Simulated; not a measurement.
# GaP2H (triplet): correlated methods under varied settings

Aim: run GaP2H (triplet) at one geometry under a spread of methods and options, and see what each costs and gives.

Method: the settings change from run to run; program: unnamed code, Gaussian basis.

34 further runs of the same task are left out: 5 for a known fault of the program, 19 that didn't finish, 10 set aside as unsound or not needed.

### Step 1. The system

The geometry is a PBE0/def2-TZVP stationary point (not a proven minimum). No spin-orbit coupling is included. The filled d shell of Ga may be among the frozen orbitals whatever the setting's name suggests; the logs give the count.

4 atoms, charge 0, spin multiplicity 3.

Atoms are counted from 1 here; the program's logs count them from 0.

Bond lengths: P1–Ga2 2.216 Å, Ga2–P3 2.180 Å, P3–H4 1.433 Å. Angles: P1–Ga2–P3 178.9°, Ga2–P3–H4 85.5°.

Geometry (Å):

```xyz
4
charge 0, multiplicity 3
P     0.0000   -0.3085    2.7340
Ga    0.0000   -0.3311    0.5182
P     0.0000   -0.3957   -1.6605
H     0.0000    1.0353   -1.5917
```

### Step 2. CCSD(T) on UHF/cc-pVDZ

The input, in.yaml:

```yaml
crystal:
  periodic: [false, false, false]
  atoms:
    - {symbol: P, position_ang: [-0.000018, -0.308452, 2.734017]}
    - {symbol: Ga, position_ang: [0.000037, -0.331123, 0.518198]}
    - {symbol: P, position_ang: [-0.000017, -0.395718, -1.660508]}
    - {symbol: H, position_ang: [-0.000002, 1.035293, -1.591708]}
basis:
  gaussian: {orbitals: cc-pVDZ, fitting: {mean_field: def2-universal-jkfit}, point_charges: [{charge: 1.00, position_ang: [3.021, -0.180, -0.241]}]}
magnetization: {spin_polarized: true, initial_magnetization: 2}
correlation: {method: ccsd_t, electrons: outside_noble_gas}
```

The run is started by

```console
$ dft run in.yaml --threads 1 --pin off --events-out ev --progress --plain --max-ram 2393MiB
```

What it wrote:

```text
Functional definition: HF
  name "HF"
  cite "Fock, Z. Phys. 61, 126 (1930) doi:10.1007/BF01340294"
  parent pbe
  exchange = exact_x
  correlation = 0
540 factors; integrals over basis functions are off by at most 3.9e-1 eV
mean field evaluation 1: about -70891.1291 eV, gradient 1.2e1 eV
mean field evaluation 2: about -70892.4782 eV, gradient 7.4e0 eV
mean field evaluation 4: about -70893.1130 eV, gradient 8.3e-1 eV
mean field evaluation 8: about -70893.1970 eV, gradient 2.5e-1 eV
mean field evaluation 16: about -70893.1345 eV, gradient 5.5e-1 eV
mean field evaluation 32: about -70891.4586 eV, gradient 8.8e-1 eV
mean field evaluation 64: about -70891.2967 eV, gradient 3.5e0 eV
mean field evaluation 96: about -70892.9804 eV, gradient 2.4e-1 eV
mean field -70893.20739331 eV, -2605.2773185622 hartree, gradient 7.3e-6 eV, S^2 2.327722; 4 other end points of the search recorded, 0 dependent functions left out
determinant -70893.20739331 eV, -2605.2773185622 hartree, with singles and doubles -70900.83585307 eV, -2605.5576592876 hartree
determinant -70891.48315059 eV, -2605.2139538109 hartree, with singles and doubles -70899.29036113 eV, -2605.5008635064 hartree
24 core orbitals not correlated: weight in the atoms' cores, before any rotation towards them, 0.996 or more for the frozen orbitals, at most 0.006 for the correlated occupied ones
reference -70893.20739331 eV, -2605.2773185622 hartree; 8, 6 occupied and 36, 38 virtual orbitals, 540 factors
second order -6.28764815 eV of doubles, -0.00000000 eV of singles
cycle   1  -7.63083085 eV  change   -2.4e-3 eV  update   4.3e-3
cycle   2  -7.63279732 eV  change   -2.0e-3 eV  update   3.2e-3
cycle   3  -7.63519955 eV  change   -2.4e-3 eV  update   2.3e-3
cycle   4  -7.63576966 eV  change   -5.7e-4 eV  update   1.1e-3
cycle   5  -7.63733815 eV  change   -1.6e-3 eV  update   5.1e-4
cycle   6  -7.63812463 eV  change   -7.9e-4 eV  update   2.6e-4
cycle   7  -7.63801672 eV  change    1.1e-4 eV  update   1.4e-4
cycle   8  -7.63773441 eV  change    2.8e-4 eV  update   7.5e-5
cycle   9  -7.63770244 eV  change    3.2e-5 eV  update   3.0e-5
cycle  10  -7.63770129 eV  change    1.1e-6 eV  update   1.3e-5
perturbative correction -0.33782113 eV, -0.0124146975 hartree
Total energy: -70901.18291573 eV, -2605.5704136051 hartree
```

Run time: 13 s. Hardware: 1 thread of Arm Neoverse V1, shared host.

From the report: ⟨S²⟩ of the determinant 2.328 (pure triplet: 2.00); correlation -7.9755 eV; T1 0.050; largest double amplitude 0.10.

### Step 3. CCSD(T) on ROHF/cc-pVDZ

The input, in.yaml:

```yaml
crystal:
  periodic: [false, false, false]
  atoms:
    - {symbol: P, position_ang: [-0.000018, -0.308452, 2.734017]}
    - {symbol: Ga, position_ang: [0.000037, -0.331123, 0.518198]}
    - {symbol: P, position_ang: [-0.000017, -0.395718, -1.660508]}
    - {symbol: H, position_ang: [-0.000002, 1.035293, -1.591708]}
basis:
  gaussian: {orbitals: cc-pVDZ}
magnetization: {spin_polarized: false, initial_magnetization: 2}
correlation: {method: ccsd_t, electrons: valence, diis_vectors: 2}
output: {forces: true}
```

The command is unchanged.

What it wrote:

```text
Functional definition: HF
  name "HF"
  cite "Fock, Z. Phys. 61, 126 (1930) doi:10.1007/BF01340294"
  parent pbe
  exchange = exact_x
  correlation = 0
753 factors; integrals over basis functions are off by at most 1.3e-3 eV
mean field evaluation 1: about -70890.4838 eV, gradient 1.4e1 eV
mean field evaluation 2: about -70890.4989 eV, gradient 1.4e1 eV
mean field evaluation 4: about -70891.6920 eV, gradient 5.0e0 eV
mean field evaluation 8: about -70892.0290 eV, gradient 3.3e-1 eV
mean field evaluation 16: about -70892.0355 eV, gradient 1.5e-6 eV
mean field evaluation 32: about -70891.5851 eV, gradient 7.3e-1 eV
mean field evaluation 64: about -70891.8782 eV, gradient 2.7e0 eV
mean field evaluation 96: about -70887.7370 eV, gradient 1.8e1 eV
mean field evaluation 128: about -70891.6892 eV, gradient 6.2e-2 eV
mean field evaluation 160: about -70887.2033 eV, gradient 2.1e0 eV
mean field evaluation 192: about -70886.4769 eV, gradient 6.1e0 eV
mean field evaluation 224: about -70887.5728 eV, gradient 5.7e-1 eV
mean field evaluation 256: about -70887.9646 eV, gradient 5.6e-2 eV
mean field evaluation 288: about -70883.7662 eV, gradient 2.6e1 eV
mean field evaluation 320: about -70885.8585 eV, gradient 1.1e1 eV
mean field evaluation 352: about -70886.0524 eV, gradient 3.9e-1 eV
mean field evaluation 384: about -70890.2248 eV, gradient 5.9e-2 eV
mean field evaluation 416: about -70892.0355 eV, gradient 4.3e-3 eV
mean field evaluation 448: about -70890.0464 eV, gradient 5.7e-3 eV
mean field evaluation 480: about -70887.5386 eV, gradient 6.1e0 eV
mean field -70892.03552869 eV, -2605.2342533318 hartree, gradient 1.5e-6 eV, S^2 2.000000; 10 other end points of the search recorded, 0 dependent functions left out
mean field evaluation 512: about -70892.3096 eV, gradient 3.3e-1 eV
mean field evaluation 544: about -70891.6738 eV, gradient 2.9e0 eV
mean field evaluation 576: about -70891.8010 eV, gradient 7.6e-2 eV
determinant -70892.03552869 eV, -2605.2342533318 hartree, with singles and doubles -70900.53436119 eV, -2605.5465796653 hartree
determinant -70891.68921750 eV, -2605.2215266304 hartree, with singles and doubles -70900.40367217 eV, -2605.5417769325 hartree
determinant -70891.59518489 eV, -2605.2180709955 hartree, with singles and doubles -70900.00919284 eV, -2605.5272800844 hartree
determinant -70891.53168123 eV, -2605.2157372793 hartree, with singles and doubles -70900.52423442 eV, -2605.5462075135 hartree
determinant -70890.22496858 eV, -2605.1677164751 hartree, with singles and doubles -70899.01477862 eV, -2605.4907360359 hartree
determinant -70890.04643382 eV, -2605.1611554436 hartree, with singles and doubles -70898.71706878 eV, -2605.4797954011 hartree
determinant -70892.03552869 eV, -2605.2342533318 hartree, with singles and doubles -70900.56060547 eV, -2605.5475441249 hartree
determinant -70891.68921750 eV, -2605.2215266304 hartree, with singles and doubles -70900.48578282 eV, -2605.5447944433 hartree
determinant -70891.59518489 eV, -2605.2180709955 hartree, with singles and doubles -70900.00968501 eV, -2605.5272981716 hartree
determinant -70891.53168123 eV, -2605.2157372793 hartree, with singles and doubles -70900.53906990 eV, -2605.5467527072 hartree
19 core orbitals not correlated: weight in the atoms' cores, before any rotation towards them, 1.000 or more for the frozen orbitals, at most 0.000 for the correlated occupied ones
reference -70892.03552869 eV, -2605.2342533318 hartree; 13, 11 occupied and 36, 38 virtual orbitals, 753 factors
second order -7.30681335 eV of doubles, -0.08701298 eV of singles
cycle   1  -8.52507805 eV  change   -1.3e-6 eV  update   2.5e-6
cycle   2  -8.52507751 eV  change    5.4e-7 eV  update   1.6e-6
cycle   3  -8.52507750 eV  change    1.3e-8 eV  update   1.4e-6
cycle   4  -8.52507755 eV  change   -5.0e-8 eV  update   7.2e-7
perturbative correction -0.43200013 eV, -0.0158757121 hartree
the calculation of the forces begins
Total energy: -70900.99260637 eV, -2605.5634198654 hartree
Atom 0 at    -0.000018    -0.308452     2.734017 Å, force    -0.000002     0.004892     0.911810 eV/Å
Atom 1 at     0.000037    -0.331123     0.518198 Å, force    -0.000008     0.016002    -0.444942 eV/Å
Atom 2 at    -0.000017    -0.395718    -1.660508 Å, force     0.000006    -0.295626    -0.483943 eV/Å
Atom 3 at    -0.000002     1.035293    -1.591708 Å, force     0.000004     0.274732     0.017075 eV/Å
Dipole moment:     0.000012     0.075315     0.206547 e Å
```

It took 79 s on 1 thread of Arm Neoverse V1, shared host; peak memory 0.31 GiB.

From the report: correlation -8.9571 eV; T1 0.046; largest double amplitude 0.11.

### Step 4. MP2 on UHF/cc-pVDZ

in.yaml: that of step 3 with these lines changed.

```diff
@@ -9,4 +9,4 @@
   gaussian: {orbitals: cc-pVDZ}
-magnetization: {spin_polarized: false, initial_magnetization: 2}
-correlation: {method: ccsd_t, electrons: valence, diis_vectors: 2}
-output: {forces: true}
+magnetization: {spin_polarized: true, initial_magnetization: 2}
+correlation: {method: mp2, electrons: outside_noble_gas}
+scf: {lower_state_search: full}
```

Same command.

What it wrote:

```text
Functional definition: HF
  name "HF"
  cite "Fock, Z. Phys. 61, 126 (1930) doi:10.1007/BF01340294"
  parent pbe
  exchange = exact_x
  correlation = 0
753 factors; integrals over basis functions are off by at most 1.3e-3 eV
mean field evaluation 1: about -70890.6327 eV, gradient 1.0e1 eV
mean field evaluation 2: about -70890.6487 eV, gradient 1.0e1 eV
mean field evaluation 4: about -70892.1081 eV, gradient 2.3e0 eV
mean field evaluation 8: about -70892.2977 eV, gradient 2.9e-1 eV
mean field evaluation 16: about -70892.3161 eV, gradient 2.9e-5 eV
mean field evaluation 32: about -70891.6829 eV, gradient 4.2e0 eV
mean field evaluation 64: about -70891.8028 eV, gradient 2.7e-3 eV
mean field evaluation 96: about -70832.5736 eV, gradient 1.5e2 eV
mean field evaluation 128: about -70889.7118 eV, gradient 1.1e0 eV
mean field evaluation 160: about -70889.6831 eV, gradient 1.0e0 eV
mean field evaluation 192: about -70888.9749 eV, gradient 1.3e0 eV
mean field evaluation 224: about -70830.4669 eV, gradient 1.5e2 eV
mean field evaluation 256: about -70891.7774 eV, gradient 5.0e-1 eV
mean field evaluation 288: about -70891.8028 eV, gradient 6.9e-5 eV
mean field -70892.31613287 eV, -2605.2445653452 hartree, gradient 2.0e-6 eV, S^2 2.302622; 19 other end points of the search recorded, 0 dependent functions left out
24 core orbitals not correlated: weight in the atoms' cores, before any rotation towards them, 0.996 or more for the frozen orbitals, at most 0.005 for the correlated occupied ones
reference -70892.31613287 eV, -2605.2445653452 hartree; 8, 6 occupied and 36, 38 virtual orbitals, 753 factors
second order -6.38898831 eV of doubles, -0.00000000 eV of singles
Total energy: -70898.70512118 eV, -2605.4793563351 hartree
```

Wall time 17 s (1 thread of Arm Neoverse V1, shared host).

From the report: ⟨S²⟩ of the determinant 2.303 (pure triplet: 2.00).

### Step 5. MRCISD+Q(8,6)/STO-3G

in.yaml: that of step 4 with these lines changed.

```diff
@@ -8,5 +8,4 @@
 basis:
-  gaussian: {orbitals: cc-pVDZ}
-magnetization: {spin_polarized: true, initial_magnetization: 2}
-correlation: {method: mp2, electrons: outside_noble_gas}
-scf: {lower_state_search: full}
+  gaussian: {orbitals: STO-3G}
+magnetization: {spin_polarized: false, initial_magnetization: 2}
+correlation: {method: fic_mrcisd_q, electrons: outside_noble_gas, active_space: {window: {electrons: 8, orbitals: 6}}}
```

Launched as before.

What it wrote:

```text
Functional definition: HF
  name "HF"
  cite "Fock, Z. Phys. 61, 126 (1930) doi:10.1007/BF01340294"
  parent pbe
  exchange = exact_x
  correlation = 0
382 factors; integrals over basis functions are off by at most 2.9e-5 eV
mean field evaluation 1: about -70072.1527 eV, gradient 2.2e1 eV
mean field evaluation 2: about -70072.1740 eV, gradient 2.2e1 eV
mean field evaluation 4: about -70074.4481 eV, gradient 4.6e0 eV
mean field evaluation 8: about -70075.3531 eV, gradient 4.7e-1 eV
mean field evaluation 16: about -70075.3622 eV, gradient 6.5e-6 eV
mean field evaluation 32: about -70072.1222 eV, gradient 8.5e0 eV
mean field evaluation 64: about -70078.0823 eV, gradient 2.3e-3 eV
mean field evaluation 96: about -70078.2109 eV, gradient 2.0e-5 eV
mean field evaluation 128: about -70077.7606 eV, gradient 3.6e0 eV
mean field evaluation 160: about -70078.2109 eV, gradient 1.6e-3 eV
mean field evaluation 192: about -70075.5593 eV, gradient 6.9e0 eV
mean field evaluation 224: about -70078.0822 eV, gradient 2.0e-2 eV
mean field -70078.21086376 eV, -2575.3267485258 hartree, gradient 2.8e-6 eV, S^2 2.000000; 19 other end points of the search recorded, 0 dependent functions left out
reference -70078.21086376 eV, -2575.3267485258 hartree; 32, 30 occupied and 5, 7 virtual orbitals, 382 factors
state -70079.57817768 eV, -2575.3769963857 hartree
contracted CI cycle   1: correlation 0.00000000 eV, 0.0000000000 hartree, residual 9.63e0 eV
contracted CI cycle   2: correlation -2.98454575 eV, -0.1096800334 hartree, residual 2.55e0 eV
contracted CI cycle   3: correlation -3.25849069 eV, -0.1197473240 hartree, residual 1.14e0 eV
contracted CI cycle   4: correlation -3.31532054 eV, -0.1218357828 hartree, residual 5.27e-1 eV
contracted CI cycle   5: correlation -3.32584705 eV, -0.1222226249 hartree, residual 1.90e-1 eV
contracted CI cycle   6: correlation -3.32711957 eV, -0.1222693889 hartree, residual 6.96e-2 eV
contracted CI cycle   7: correlation -3.32729496 eV, -0.1222758343 hartree, residual 2.39e-2 eV
contracted CI cycle   8: correlation -3.32731491 eV, -0.1222765678 hartree, residual 7.89e-3 eV
contracted CI cycle   9: correlation -3.32731722 eV, -0.1222766526 hartree, residual 2.67e-3 eV
contracted CI cycle  10: correlation -3.32731752 eV, -0.1222766635 hartree, residual 1.05e-3 eV
contracted CI cycle  11: correlation -3.32731756 eV, -0.1222766651 hartree, residual 3.70e-4 eV
contracted CI cycle  12: correlation -3.32731757 eV, -0.1222766652 hartree, residual 1.26e-4 eV
state -70079.57817768 eV, -2575.3769963857 hartree; corrected -70083.48598386 eV, -2575.5206056140 hartree
Total energy: -70083.48598386 eV, -2575.5206056140 hartree
```

It took 13 s on 1 thread of Arm Neoverse V1, shared host.

From the report: 225 determinants; active occupations 2.00, 1.99, 1.75, 1.00, 1.00, 0.25.

### Step 6. CISD/cc-pVDZ

in.yaml: that of step 5 with these lines changed.

```diff
@@ -8,4 +8,5 @@
 basis:
-  gaussian: {orbitals: STO-3G}
+  gaussian: {orbitals: cc-pVDZ}
 magnetization: {spin_polarized: false, initial_magnetization: 2}
-correlation: {method: fic_mrcisd_q, electrons: outside_noble_gas, active_space: {window: {electrons: 8, orbitals: 6}}}
+hamiltonian: {pseudopotentials: {relativity: scalar}}
+correlation: {active_space: {ras: {orbitals: [6, 2, 36], electrons: 14, max_holes: 2, max_particles: 2}, fixed_orbitals: true}}
```

Same command.

What it wrote:

```text
Functional definition: HF
  name "HF"
  cite "Fock, Z. Phys. 61, 126 (1930) doi:10.1007/BF01340294"
  parent pbe
  exchange = exact_x
  correlation = 0
754 factors; integrals over basis functions are off by at most 1.3e-3 eV
mean field evaluation 1: about -71339.3639 eV, gradient 1.4e1 eV
mean field evaluation 2: about -71339.3773 eV, gradient 1.4e1 eV
mean field evaluation 4: about -71340.5643 eV, gradient 5.0e0 eV
mean field evaluation 8: about -71340.9079 eV, gradient 3.4e-1 eV
mean field evaluation 16: about -71337.0905 eV, gradient 2.2e1 eV
mean field evaluation 32: about -71340.5636 eV, gradient 1.4e-1 eV
mean field evaluation 64: about -71340.5311 eV, gradient 6.1e-1 eV
mean field -71340.91302960 eV, -2621.7301972303 hartree, gradient 6.4e-6 eV, S^2 2.000000; 6 other end points of the search recorded, 0 dependent functions left out
reference -71340.91302960 eV, -2621.7301972303 hartree; 32, 30 occupied and 36, 38 virtual orbitals, 754 factors
state -71347.87370899 eV, -2621.9859974794 hartree
Total energy: -71347.87370899 eV, -2621.9859974794 hartree
Relativity: scalar
```

Run time: 14 s. Hardware: 1 thread of Arm Neoverse V1, shared host.

From the report: 403,696 determinants.

### Step 7. MP2 on ROHF/cc-pVDZ

in.yaml: that of step 6 with these lines changed.

```diff
@@ -10,3 +10,3 @@
 magnetization: {spin_polarized: false, initial_magnetization: 2}
-hamiltonian: {pseudopotentials: {relativity: scalar}}
-correlation: {active_space: {ras: {orbitals: [6, 2, 36], electrons: 14, max_holes: 2, max_particles: 2}, fixed_orbitals: true}}
+correlation: {method: mp2, electrons: valence}
+output: {forces: true}
```

Launched as before.

What it wrote:

```text
Functional definition: HF
  name "HF"
  cite "Fock, Z. Phys. 61, 126 (1930) doi:10.1007/BF01340294"
  parent pbe
  exchange = exact_x
  correlation = 0
753 factors; integrals over basis functions are off by at most 1.3e-3 eV
mean field evaluation 1: about -70890.4838 eV, gradient 1.4e1 eV
mean field evaluation 2: about -70890.4989 eV, gradient 1.4e1 eV
mean field evaluation 4: about -70891.6920 eV, gradient 5.0e0 eV
mean field evaluation 8: about -70892.0290 eV, gradient 3.3e-1 eV
mean field evaluation 16: about -70892.0355 eV, gradient 1.5e-6 eV
mean field evaluation 32: about -70891.6788 eV, gradient 2.4e-1 eV
mean field evaluation 64: about -70891.5952 eV, gradient 2.2e-4 eV
mean field -70892.03552869 eV, -2605.2342533318 hartree, gradient 1.5e-6 eV, S^2 2.000000; 7 other end points of the search recorded, 0 dependent functions left out
mean field evaluation 96: about -70892.3160 eV, gradient 3.9e-2 eV
mean field evaluation 128: about -70891.8015 eV, gradient 2.3e-1 eV
mean field evaluation 160: about -70891.8028 eV, gradient 1.6e-2 eV
19 core orbitals not correlated: weight in the atoms' cores, before any rotation towards them, 1.000 or more for the frozen orbitals, at most 0.000 for the correlated occupied ones
reference -70892.03552869 eV, -2605.2342533318 hartree; 13, 11 occupied and 36, 38 virtual orbitals, 753 factors
second order -7.30681335 eV of doubles, -0.08701298 eV of singles
the calculation of the forces begins
Total energy: -70899.42935502 eV, -2605.5059714377 hartree
Atom 0 at    -0.000018    -0.308452     2.734017 Å, force    -0.000009    -0.002474     1.352049 eV/Å
Atom 1 at     0.000037    -0.331123     0.518198 Å, force    -0.000024     0.067927    -1.661417 eV/Å
Atom 2 at    -0.000017    -0.395718    -1.660508 Å, force     0.000027    -0.223319     0.213415 eV/Å
Atom 3 at    -0.000002     1.035293    -1.591708 Å, force     0.000006     0.157866     0.095954 eV/Å
Dipole moment:     0.000015     0.080087     0.466820 e Å
```

It took 17 s on 1 thread of Arm Neoverse V1, shared host.

(Part 1 of 2 ends here.)
